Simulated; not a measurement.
# CH7BSSi: a spread of methods and bases, part 2 of 2

Gaussian basis; the settings change from run to run. Earlier steps stand in the parts before.

## (7) r2SCAN0/cc-pVTZ-DK

Set apart from the defaults: D3(BJ) dispersion, high accuracy.

The input, in.yaml:

```yaml
crystal:
  periodic: [false, false, false]
  atoms:
    - {symbol: B, position_ang: [-0.621743, 1.868014, -0.334062]}
    - {symbol: Si, position_ang: [0.104290, 0.001795, -0.484275]}
    - {symbol: C, position_ang: [0.678997, -0.728138, 1.142777]}
    - {symbol: S, position_ang: [-1.420817, -1.213530, -1.387359]}
    - {symbol: H, position_ang: [-1.582559, 2.239060, -0.940611]}
    - {symbol: H, position_ang: [-0.062415, 2.669499, 0.357848]}
    - {symbol: H, position_ang: [1.284150, 0.094375, -1.401052]}
    - {symbol: H, position_ang: [-0.148572, -0.802337, 1.850996]}
    - {symbol: H, position_ang: [1.090608, -1.729147, 0.994966]}
    - {symbol: H, position_ang: [1.458466, -0.099721, 1.582038]}
    - {symbol: H, position_ang: [-0.715005, -2.357069, -1.360567]}
basis:
  gaussian: {orbitals: cc-pVTZ-DK}
hamiltonian: {xc: {name: r2SCAN0}, dispersion: d3bj}
accuracy: high
```

Command:

```console
dft run in.yaml --threads 2 --pin off --events-out ev --progress --plain --max-ram 4352MiB
```

Log (excerpt; [...] marks lines left out):

```text
Warning: the engine holds no damping parameters fitted to this dispersion correction and functional, so the run takes those fitted to r2scan0 beside the three-body term, which d3bj leaves out (hamiltonian.dispersion, under Limitations)
Functional definition: r2SCAN0
  name "r2SCAN0"
  cite "Bursch, Neugebauer, Ehlert & Grimme, J. Chem. Phys. 156, 134105 (2022) doi:10.1063/5.0086040"
  cite "Furness, Kaplan, Ning, Perdew & Sun, J. Phys. Chem. Lett. 11, 8208 (2020) doi:10.1021/acs.jpclett.0c02405"
  cite "Furness, Kaplan, Ning, Perdew & Sun, J. Phys. Chem. Lett. 11, 9248 (2020) doi:10.1021/acs.jpclett.0c03077"
  parent r2scan
[...]
4015 factors; integrals over basis functions are off by at most 6.6e-9 eV
[...]
mean field -20585.50944287 eV, -756.5035186658 hartree, gradient 2.6e-8 eV, S^2 0.000000; 0 other end points of the search recorded, 0 dependent functions left out
reference -20585.50944366 eV, -756.5035186949 hartree; 24, 24 occupied and 202, 202 virtual orbitals, 4015 factors
Total energy: -20585.59480952 eV, -756.5066558326 hartree
Relativity: scalar
```

Wall time 59 s (2 threads of Arm Neoverse N1, shared host); peak memory 1.5 GiB.

## (8) SPW92/6-31G

Set apart from the defaults: density fitting with def2-universal-jkfit, the search for lower states set to off.

Edit in.yaml of step 7 so:

```diff
@@ -15,4 +15,5 @@
 basis:
-  gaussian: {orbitals: cc-pVTZ-DK}
-hamiltonian: {xc: {name: r2SCAN0}, dispersion: d3bj}
-accuracy: high
+  gaussian: {orbitals: 6-31G, fitting: {mean_field: def2-universal-jkfit}}
+hamiltonian: {xc: {name: SPW92}}
+scf: {lower_state_search: off}
+output: {forces: true}
```

Launched as before.

Log (excerpt; [...] marks lines left out):

```text
Functional definition: SPW92
  name "SPW92"
  cite "Dirac, Proc. Camb. Phil. Soc. 26, 376 (1930) doi:10.1017/S0305004100016108"
  cite "Slater, Phys. Rev. 81, 385 (1951) doi:10.1103/PhysRev.81.385"
  cite "Perdew & Wang, Phys. Rev. B 45, 13244 (1992) doi:10.1103/PhysRevB.45.13244"
[...]
532 factors; integrals over basis functions are off by at most 7.2e-2 eV
[...]
mean field -20448.77614893 eV, -751.4786627950 hartree, gradient 1.8e-6 eV, S^2 0.000000; 0 other end points of the search recorded, 0 dependent functions left out
[...]
reference -20448.77618041 eV, -751.4786639518 hartree; 24, 24 occupied and 34, 34 virtual orbitals, 532 factors
Total energy: -20448.77618041 eV, -751.4786639518 hartree
Atom 0 at    -0.621743     1.868014    -0.334062 Å, force     0.140912    -0.339825    -0.021267 eV/Å
[...]
Atom 2 at     0.678997    -0.728138     1.142777 Å, force     0.051340    -0.071727     0.050106 eV/Å
Atom 3 at    -1.420817    -1.213530    -1.387359 Å, force    -1.434848     0.237985    -0.534563 eV/Å
Atom 4 at    -1.582559     2.239060    -0.940611 Å, force    -0.233223     0.048124    -0.164015 eV/Å
Atom 5 at    -0.062415     2.669499     0.357848 Å, force     0.161349     0.167555     0.174346 eV/Å
Atom 6 at     1.284150     0.094375    -1.401052 Å, force     0.456886     0.010066    -0.322807 eV/Å
Atom 7 at    -0.148572    -0.802337     1.850996 Å, force    -0.327607    -0.016560     0.250628 eV/Å
Atom 8 at     1.090608    -1.729147     0.994966 Å, force     0.173950    -0.401060    -0.041537 eV/Å
Atom 9 at     1.458466    -0.099721     1.582038 Å, force     0.289102     0.254385     0.144428 eV/Å
Atom 10 at    -0.715005    -2.357069    -1.360567 Å, force     0.507227    -1.169731    -0.062994 eV/Å
Dipole moment:     0.409298    -0.026442     0.322405 e Å
Checks for a lower state left out: stability, starts, cluster_reference, orbital_swaps, neighbouring_geometries, increment
```

It took 0.8 s on 2 threads of Arm Neoverse N1, shared host.

Largest force 1.550 eV/Å, dipole 2.51 D.

## (9) B3LYP5/def2-TZVPP

This run has a grid of angular degree 47.

Edit in.yaml of step 8 so:

```diff
@@ -15,5 +15,4 @@
 basis:
-  gaussian: {orbitals: 6-31G, fitting: {mean_field: def2-universal-jkfit}}
-hamiltonian: {xc: {name: SPW92}}
-scf: {lower_state_search: off}
+  gaussian: {orbitals: def2-TZVPP, final_grid: {core_spheres: 20, valence_spheres: 16, degree: 47}}
+hamiltonian: {xc: {name: B3LYP5}}
 output: {forces: true}
```

Same command.

Log (excerpt; [...] marks lines left out):

```text
Functional definition: B3LYP5
  name "B3LYP5"
  cite "Stephens, Devlin, Chabalowski & Frisch, J. Phys. Chem. 98, 11623 (1994) doi:10.1021/j100096a001"
  cite "Becke, Phys. Rev. A 38, 3098 (1988) doi:10.1103/PhysRevA.38.3098"
  cite "Lee, Yang & Parr, Phys. Rev. B 37, 785 (1988) doi:10.1103/PhysRevB.37.785"
  cite "Vosko, Wilk & Nusair, Can. J. Phys. 58, 1200 (1980) doi:10.1139/p80-159"
[...]
1349 factors; their error is unknown
[...]
mean field -20538.25815008 eV, -754.7670656839 hartree, gradient 3.5e-5 eV, S^2 0.000000; 0 other end points of the search recorded, 0 dependent functions left out
[...]
reference -20538.25844946 eV, -754.7670766860 hartree; 24, 24 occupied and 220, 220 virtual orbitals, 1349 factors
Total energy: -20538.25844946 eV, -754.7670766860 hartree
Atom 0 at    -0.621743     1.868014    -0.334062 Å, force    -0.044524     0.161382     0.010827 eV/Å
Atom 1 at     0.104290     0.001795    -0.484275 Å, force     0.154174     0.169425    -0.081550 eV/Å
Atom 2 at     0.678997    -0.728138     1.142777 Å, force     0.057126    -0.048181     0.117702 eV/Å
Atom 3 at    -1.420817    -1.213530    -1.387359 Å, force    -0.142976    -0.150625    -0.106247 eV/Å
Atom 4 at    -1.582559     2.239060    -0.940611 Å, force     0.097055    -0.023971     0.067213 eV/Å
Atom 5 at    -0.062415     2.669499     0.357848 Å, force    -0.064727    -0.065887    -0.070596 eV/Å
Atom 6 at     1.284150     0.094375    -1.401052 Å, force    -0.044724    -0.005491     0.047380 eV/Å
Atom 7 at    -0.148572    -0.802337     1.850996 Å, force     0.047712    -0.005857    -0.005812 eV/Å
Atom 8 at     1.090608    -1.729147     0.994966 Å, force    -0.008813     0.033080     0.031126 eV/Å
Atom 9 at     1.458466    -0.099721     1.582038 Å, force    -0.023264    -0.038608     0.006936 eV/Å
Atom 10 at    -0.715005    -2.357069    -1.360567 Å, force    -0.027039    -0.025268    -0.016979 eV/Å
Dipole moment:     0.231279    -0.026472     0.233256 e Å
```

It took 18 s on 2 threads of Arm Neoverse N1, shared host; peak memory 0.7 GiB.

Largest force 0.243 eV/Å, dipole 1.58 D.

## (10) B97/def2-TZVPD

Set apart from the defaults: atoms shaken by 0.15 Å, a grid of angular degree 23, a point charge of -1.00 e beside it.

The input, in.yaml:

```yaml
crystal:
  periodic: [false, false, false]
  atoms:
    - {symbol: B, position_ang: [-0.741653, 1.916420, -0.433837]}
    - {symbol: Si, position_ang: [0.016379, 0.082014, -0.501146]}
    - {symbol: C, position_ang: [0.574193, -0.810026, 1.063832]}
    - {symbol: S, position_ang: [-1.291551, -1.275038, -1.383112]}
    - {symbol: H, position_ang: [-1.552680, 2.107782, -0.906944]}
    - {symbol: H, position_ang: [-0.285724, 2.665409, 0.454352]}
    - {symbol: H, position_ang: [1.365914, 0.112682, -1.398543]}
    - {symbol: H, position_ang: [-0.206358, -0.648873, 1.754802]}
    - {symbol: H, position_ang: [1.158257, -1.597275, 1.258900]}
    - {symbol: H, position_ang: [1.581205, -0.143599, 1.302594]}
    - {symbol: H, position_ang: [-0.636145, -2.319843, -0.923035]}
basis:
  gaussian: {orbitals: def2-TZVPD, final_grid: {core_spheres: 8, valence_spheres: 7, degree: 23}, point_charges: [{charge: -1.00, position_ang: [4.684, 0.028, -0.876]}]}
hamiltonian: {xc: {name: B97}}
```

Same command.

Log (excerpt; [...] marks lines left out):

```text
Functional definition: B97
  name "B97"
  cite "Becke, J. Chem. Phys. 107, 8554 (1997) doi:10.1063/1.475007"
[...]
      + integral(e_c_pw_opposite_spin*poly(b97_u_opposite, cos0, cos1, cos2))
1281 factors; their error is unknown
[...]
mean field -20536.52297267 eV, -754.7032990903 hartree, gradient 2.0e-5 eV, S^2 0.000000; 0 other end points of the search recorded, 0 dependent functions left out
reference -20536.52301851 eV, -754.7033007750 hartree; 24, 24 occupied and 202, 202 virtual orbitals, 1281 factors
Total energy: -20536.52301851 eV, -754.7033007750 hartree
```

Run time: 6.5 s. Hardware: 2 threads of Arm Neoverse N1, shared host.

## (11) The runs in one table

```
               level  charge  multiplicity              geometry  functions  energy (eV)   time
CAM-B3LYP/def2-TZVPD       0             1                shaken        226   -20540.745   26 s
  LC-wPBE/cc-pVTZ-DK       0             1                shaken        226   -20581.477    9 s
          wB97/6-31G       0             1                scaled         58   -20533.797  4.6 s
       BHLYP/cc-pVTZ       0             1               relaxed        226   -20541.131  6.5 s
    wB97/def2-mTZVPP      -1             2               relaxed        127   -20541.057   14 s
  r2SCAN0/cc-pVTZ-DK       0             1               relaxed        226   -20585.595   59 s
         SPW92/6-31G       0             1               relaxed         58   -20448.776  0.8 s
   B3LYP5/def2-TZVPP       0             1               relaxed        244   -20538.258   18 s
      B97/def2-TZVPD       0             1  shaken, point charge        226   -20536.523  6.5 s
```

## (12) Summary of results

This closing draws on all 2 parts.

```
                                         quantity                     value
                                             runs                         9
                                         quickest        SPW92/6-31G, 0.8 s
                                          slowest  r2SCAN0/cc-pVTZ-DK, 59 s
spread of total energies, same state and geometry                  136.8 eV
                  dipole, same state and geometry            1.58 to 2.51 D
```

**Reading.** r2SCAN0/cc-pVTZ-DK took 73 times as long as SPW92/6-31G. The jobs differ in tasks and options as well as level. Total energies at one charge and spin differ by 137 eV between levels, so only differences within one level mean anything. Some of these runs are scalar-relativistic and others not, which shifts the totals of all-electron atoms past neon by eV; core potentials, where a basis has them, take the core out of the total altogether. At the PBE0-D4/def2-TZVP geometry and in the same state, runs without warnings or point charges leave forces up to 1.55 eV/Å (SPW92/6-31G), against 4.0 eV/Å where the atoms were moved.
